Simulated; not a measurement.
**SnSe2: shifting one sublattice**

The task, for SnSe2: map the energy as every Se atom is pushed off its site.

The COD entry's cell or inner coordinates are ideal or old and differ from later refinements, so a difference from it is no clean test against experiment.

Program: an electronic-structure code. Level of theory: DFT PBE, scalar-relativistic, plane waves, PAW. These are calculated values, not measurements.

## 1. Starting point

The structure is trigonal, space group P-3m1 (No. 164). Conventional cell: a = 3.811 Å, b = 3.811 Å, c = 6.137 Å, α = 90.00°, β = 90.00°, γ = 120.00°. Sn (site symmetry -3m) is surrounded by 6 Se at 2.68 Å. Se (site symmetry 3m) has 3 Sn at 2.68 Å as nearest neighbours.

Coordinates:

```
CELL_PARAMETERS angstrom
3.81100 0.00000 0.00000
-1.90550 3.30042 0.00000
0.00000 0.00000 6.13700
ATOMIC_POSITIONS crystal
Sn 0.00000 0.00000 0.00000
Se 0.33333 0.66667 0.25000
Se 0.66667 0.33333 0.75000
```

No relaxation comes first: the listed cell is the starting point.

## 2. The reference cell

The reference gives a free energy of -16963.2843 eV, pressure 5.27 GPa, largest force 0.721 eV/Å and gap on the mesh 0.71 eV. It was computed beforehand with the settings of the runs below.

## 3. Next: shifting one sublattice

Every Se atom is moved by x along the Cartesian unit vector (0.000, 1.000, 0.000); the cell and all other atoms stay fixed. Forces below are components along that vector, summed over the moved atoms.

## 4. At x = -0.100 Å

The input, input.yaml:

```yaml
crystal:
  lattice:
    - [3.8109987816, 0.0, 0.0]
    - [-1.9054993908, 3.3004217586, 0.0]
    - [0.0, 0.0, 6.137]
  atoms:
    - { symbol: Sn, position: [0.0, 0.0, 0.0] }
    - { symbol: Se, position: [0.3181837544, 0.6363675088, 0.25] }
    - { symbol: Se, position: [0.6515170877, 0.3030341754, 0.75] }
basis:
  ecutwfc: 420
kpoints:
  mp_grid: { grid: [12, 12, 6] }
hamiltonian:
  xc: pbe
scf:
  occupations: { method: gaussian, width: 0.05 }
output:
  forces: true
  stress: true
  eigenvalues: true
  write_density: true
  write_potential: true
  elf: true
  volumetric_format: npy
```

Started as:

```console
$ dft run input.yaml --threads 1 --pin off --max-ram 2560MiB --backend cpu --events-out ev --progress --plain --runs-dir out
```

The log of the run (excerpt; [...] marks lines left out):

```text
Warning: RAYON_NUM_THREADS=1 ignored (pool sized by the plan → 1); use --threads N
[...]
Pseudopotentials: kind: paw
Pseudopotential: Sn, paw, valence charge 14, recommended cutoff 420 eV (normal), Sn.paw
Pseudopotential: Se, paw, valence charge 16, recommended cutoff 420 eV (normal), Se.paw
Functional definition: PBE
[...]
Crystal: 3 atoms, lattice volume = 77.191 Å³
Basis set: ecut = 420 eV, 1485 PW (Γ), exchange–correlation on 54×54×90 points (8 copies of the dense FFT grid, shifted against one another)
Bands: 28, of which v1, the nominal top of the filled ones, is band 23 counted from 1 (22 counted from 0)
Symmetry: 2 space group operations
Space group: Cm (ITA 8), of the structure as read, at distance tolerance 4.3e-5 Å
k-points: 242 of 864 (time reversal used)
[...]
SCF iter   1: F=—  HF=-16963.252222 eV  |F-HF|=—  |Δ(HF+E_count)|=         —  Δρ=1.58e-3  dr2=2.86e-3  ethr=1.77e-3  ⟨swp⟩=6.5  Hψ=30199  notcnv=0
[...]
SCF iter   6: F=-16963.251127 eV  HF=-16963.251127 eV  |F-HF|=2.73e-8  |Δ(HF+E_count)|=   3.13e-7  Δρ=5.95e-6  dr2=3.46e-8  ethr=2.17e-10  ⟨swp⟩=12.4  Hψ=53935  notcnv=0
[...]
SCF converged after 6 iterations
Free energy (F): -16963.251127 eV
[...]
E sigma→0 (E₀):  -16963.251127 eV
Fermi energy:    8.498786 eV
[...]
--- Forces (eV/Å), atoms counted from 1 ---
  atom   1  Sn    -0.00000000    -0.66586382    -0.00990000
  atom   2  Se     0.00000000     0.38385335     0.78069926
  atom   3  Se    -0.00000000     0.28200670    -0.77079899
[...]
--- Stress (GPa, compression-positive) ---
        4.914058       0.000000       0.000000
        0.000000       5.153733       0.330922
        0.000000       0.330922       6.512660
  P = ⅓ Tr σ = 5.5268 GPa (55.268 kbar)
--- Band table (eV; the first three rows and the last of 242) ---
[...]
```

It took 26 s on 1 thread of Intel Xeon 6975P-C (Granite Rapids), shared host; peak memory 0.69 GiB.

Axes a, b and c in the maps are those of this run's conventional cell (a, b, c = 6.601, 3.811, 6.137 Å).

Density in a lattice plane of the grid's cell (edges 6.60 and 6.14 Å, at 0.000 of the third edge), which holds Sn and Se.

Ten even steps from '0' (0.01 e/Å³) to '9' (29.25 e/Å³):
```
320000000000000000000002
000000000000000000000000
000000000000000011000000
000000000000000398200000
000000000000000398200000
000000000000000021000000
000000000000000000000000
000000000000000000000000
000000000000000000000000
000000000000000000000000
000000000000000000000000
000000002100000000000000
000000039820000000000000
000000039820000000000000
000000001100000000000000
000000000000000000000000
320000000000000000000002
531000000000000000000013
```
Columns run along the first of these edges and rows up along the second, over one cell in 24 and 18 even steps from the bottom left corner. Atoms in the plane (fractional): Sn at (0.00, 0.00), Se at (0.68, 0.75), Se at (0.35, 0.25).

ELF in the same plane.

Ten even steps from ' ' (0.00) to '@' (0.87):
```
    ..--::::..        ....--++**********==--..  
::::--::::..          ..==**##%%%%%%%%%%**--::::
--::::::::..          --**%%%%##****%%@@%%**----
::::::....          ..==##%%%%++::::**%%%%##==::
......              ..==##%%%%++::--**%%%%##==..
                      --##%%@@%%%%%%@@@@%%**--  
                      ..==%%@@@@@@@@@@@@%%++..  
                        ..==##@@@@@@@@##++::    
          ..::==++++==..    ..==++++==::..      
        --**%%@@@@@@@@##--..                    
      ::**%%@@@@@@@@@@@@%%==..                  
    ..==##@@@@%%%%%%@@@@%%**::                  
....::++%%@@%%++::--**%%%%##--              ....
::::--++%%@@%%++::::++%%%%**--          ....::::
--::--==##@@@@##****##%%##++::        ..::::::::
::::----++##%%%%%%%%%%##++--..        ..::::--::
    ..----++**********==::..        ..::::--..  
    ..::::--::::----::........::----------::..  
```
Columns run along the first of these edges and rows up along the second, over one cell in 24 and 18 even steps from the bottom left corner. Atoms in the plane (fractional): Sn at (0.00, 0.00), Se at (0.68, 0.75), Se at (0.35, 0.25).

Both are smooth fields of the valence electrons: close to the nuclei they are not physical.

Maxima of ELF outside the ion cores: 0.87 beside Se, off the lines to its neighbours, 1.0 Å from Se; 0.81 in the shell around Se, 0.8 Å from Se; 0.81 on the Se–Sn line, 0.9 Å from Se.

## 5. At x = 0.075 Å

input.yaml: that of step 4 with these lines changed.

```diff
@@ -7,4 +7,4 @@
     - { symbol: Sn, position: [0.0, 0.0, 0.0] }
-    - { symbol: Se, position: [0.3181837544, 0.6363675088, 0.25] }
-    - { symbol: Se, position: [0.6515170877, 0.3030341754, 0.75] }
+    - { symbol: Se, position: [0.3446955175, 0.6893910351, 0.25] }
+    - { symbol: Se, position: [0.6780288509, 0.3560577018, 0.75] }
 basis:
```

Started as:

```console
$ dft run input.yaml --threads 1 --pin off --max-ram 2560MiB --backend cpu --events-out ev --progress --plain --runs-dir out
```

The log of the run (excerpt; [...] marks lines left out):

```text
Warning: RAYON_NUM_THREADS=1 ignored (pool sized by the plan → 1); use --threads N
[...]
[... 4 set-up lines as earlier in the session ...]
[...]
Crystal: 3 atoms, lattice volume = 77.191 Å³
Basis set: ecut = 420 eV, 1485 PW (Γ), exchange–correlation on 54×54×90 points (8 copies of the dense FFT grid, shifted against one another)
Bands: 28, of which v1, the nominal top of the filled ones, is band 23 counted from 1 (22 counted from 0)
[... 2 set-up lines as earlier in the session ...]
k-points: 242 of 864 (time reversal used)
[...]
SCF iter   1: F=—  HF=-16963.266732 eV  |F-HF|=—  |Δ(HF+E_count)|=         —  Δρ=1.56e-3  dr2=2.73e-3  ethr=1.77e-3  ⟨swp⟩=6.5  Hψ=30185  notcnv=0
[...]
SCF iter   6: F=-16963.265664 eV  HF=-16963.265664 eV  |F-HF|=2.50e-8  |Δ(HF+E_count)|=   2.99e-7  Δρ=5.84e-6  dr2=3.35e-8  ethr=2.17e-10  ⟨swp⟩=12.3  Hψ=53865  notcnv=0
[...]
SCF converged after 6 iterations
Free energy (F): -16963.265664 eV
[...]
E sigma→0 (E₀):  -16963.265664 eV
Fermi energy:    8.500647 eV
[...]
--- Forces (eV/Å), atoms counted from 1 ---
  atom   1  Sn     0.00000000     0.49742581     0.00416949
  atom   2  Se     0.00000000    -0.22008339     0.74958604
  atom   3  Se    -0.00000000    -0.27733978    -0.75375415
[...]
--- Stress (GPa, compression-positive) ---
        4.875039       0.000000       0.000000
        0.000000       5.009961       0.186052
        0.000000       0.186052       6.360102
  P = ⅓ Tr σ = 5.4150 GPa (54.150 kbar)
--- Band table (eV; the first three rows and the last of 242) ---
[...]
```

Run time: 26 s. Hardware: 1 thread of Intel Xeon 6975P-C (Granite Rapids), shared host; peak memory 0.68 GiB.

Axes a, b and c in the maps are those of this run's conventional cell (a, b, c = 6.601, 3.811, 6.137 Å).

Density in a lattice plane of the grid's cell (edges 6.60 and 6.14 Å, at 0.000 of the third edge), which holds Sn and Se.

Values in e/Å³, 12 rows by 12 columns:
```
 5.25  1.63  0.23  0.07  0.05  0.07  0.19  0.42  0.52  0.39  0.37  1.66
 0.45  0.29  0.13  0.05  0.04  0.08  0.36  1.88  5.94  1.17  0.39  0.31
 0.09  0.10  0.07  0.04  0.03  0.08  0.47  7.61 39.45  3.18  0.37  0.12
 0.03  0.04  0.04  0.03  0.02  0.06  0.32  1.92  6.02  1.11  0.22  0.05
 0.01  0.02  0.03  0.03  0.03  0.04  0.12  0.37  0.50  0.29  0.08  0.02
 0.01  0.02  0.04  0.07  0.09  0.07  0.05  0.08  0.09  0.06  0.03  0.01
 0.01  0.03  0.12  0.36  0.50  0.28  0.08  0.03  0.03  0.03  0.02  0.02
 0.03  0.07  0.34  2.00  6.07  1.05  0.19  0.04  0.02  0.03  0.04  0.04
 0.09  0.15  0.55  8.33 39.42  2.80  0.29  0.05  0.03  0.05  0.08  0.09
 0.45  0.35  0.53  2.01  5.99  1.05  0.24  0.06  0.03  0.06  0.13  0.28
 5.25  1.67  0.43  0.46  0.52  0.35  0.15  0.07  0.05  0.07  0.23  1.63
16.80  4.37  0.38  0.15  0.12  0.12  0.11  0.13  0.12  0.14  0.37  4.37
```
Columns run along the first of these edges and rows up along the second, over one cell in 12 and 12 even steps from the bottom left corner. Atoms in the plane (fractional): Sn at (0.00, 0.00), Se at (0.66, 0.75), Se at (0.32, 0.25).

ELF in the same plane.

Values, 12 rows by 12 columns:
```
0.08 0.23 0.22 0.08 0.04 0.08 0.37 0.64 0.67 0.67 0.38 0.22
0.26 0.24 0.18 0.05 0.02 0.17 0.65 0.70 0.54 0.78 0.68 0.27
0.15 0.14 0.09 0.04 0.02 0.26 0.73 0.53 0.12 0.71 0.73 0.24
0.03 0.04 0.04 0.03 0.02 0.21 0.76 0.81 0.69 0.82 0.69 0.12
0.01 0.02 0.02 0.03 0.03 0.06 0.52 0.83 0.86 0.80 0.46 0.04
0.00 0.01 0.09 0.37 0.51 0.19 0.05 0.33 0.51 0.27 0.05 0.01
0.01 0.09 0.61 0.83 0.86 0.78 0.29 0.03 0.03 0.02 0.02 0.01
0.03 0.24 0.75 0.80 0.69 0.82 0.65 0.08 0.02 0.03 0.04 0.04
0.15 0.37 0.77 0.53 0.12 0.69 0.66 0.11 0.02 0.05 0.09 0.14
0.26 0.31 0.74 0.72 0.54 0.74 0.57 0.08 0.02 0.06 0.19 0.24
0.08 0.22 0.44 0.68 0.67 0.61 0.27 0.06 0.04 0.09 0.23 0.23
0.00 0.10 0.26 0.28 0.27 0.18 0.12 0.22 0.27 0.25 0.25 0.10
```
Columns run along the first of these edges and rows up along the second, over one cell in 12 and 12 even steps from the bottom left corner. Atoms in the plane (fractional): Sn at (0.00, 0.00), Se at (0.66, 0.75), Se at (0.32, 0.25).

Both are smooth fields of the valence electrons: close to the nuclei they are not physical.

Maxima of ELF outside the ion cores: 0.87 beside Se, off the lines to its neighbours, 1.0 Å from Se; 0.81 on the Se–Sn line, 0.9 Å from Se.

## 6. x = -0.050 Å

The input, input.yaml:

```yaml
crystal:
  lattice:
    - [3.8109987816, 0.0, 0.0]
    - [-1.9054993908, 3.3004217586, 0.0]
    - [0.0, 0.0, 6.137]
  atoms:
    - { symbol: Sn, position: [0.0, 0.0, 0.0] }
    - { symbol: Se, position: [0.3257585439, 0.6515170877, 0.25] }
    - { symbol: Se, position: [0.6590918772, 0.3181837544, 0.75] }
basis:
  ecutwfc: 420
kpoints:
  mp_grid: { grid: [12, 12, 6] }
hamiltonian:
  xc: pbe
scf:
  occupations: { method: gaussian, width: 0.05 }
output:
  forces: true
  stress: true
  eigenvalues: true
```

Started as:

```console
$ dft run input.yaml --threads 1 --pin off --max-ram 2560MiB --backend cpu --events-out ev --progress --plain --runs-dir out
```

The log of the run (excerpt; [...] marks lines left out):

```text
[...]
SCF converged after 6 iterations
Free energy (F): -16963.276012 eV
[...]
E sigma→0 (E₀):  -16963.276012 eV
Fermi energy:    8.501871 eV
[...]
--- Forces (eV/Å), atoms counted from 1 ---
  atom   1  Sn    -0.00000000    -0.33067383    -0.00123616
  atom   2  Se     0.00000000     0.17805429     0.73514026
  atom   3  Se    -0.00000000     0.15261770    -0.73390338
[...]
--- Stress (GPa, compression-positive) ---
        4.847159       0.000000       0.000000
        0.000000       4.907156       0.082659
        0.000000       0.082659       6.251470
  P = ⅓ Tr σ = 5.3353 GPa (53.353 kbar)
--- Band table (eV; the first three rows and the last of 242) ---
  k-point 0: bands = ["-38.6862", "-38.6859", "-38.6856", "-38.6850", "-38.6542", "-38.6539", "-38.6466", "-38.6462", "-38.6366", "-38.6364", "-13.1516", "-13.1507", "-13.1116", "-13.0980", "-13.0976", "-5.8710", "-4.1076", "2.0266", "7.4120", "7.4146", "7.7419", "7.7449", "8.0967", [...]
[...]
```

Wall time 19 s (1 thread of Intel Xeon 6975P-C (Granite Rapids), shared host); peak memory 0.69 GiB.

(Continued in part 2 of 2.)
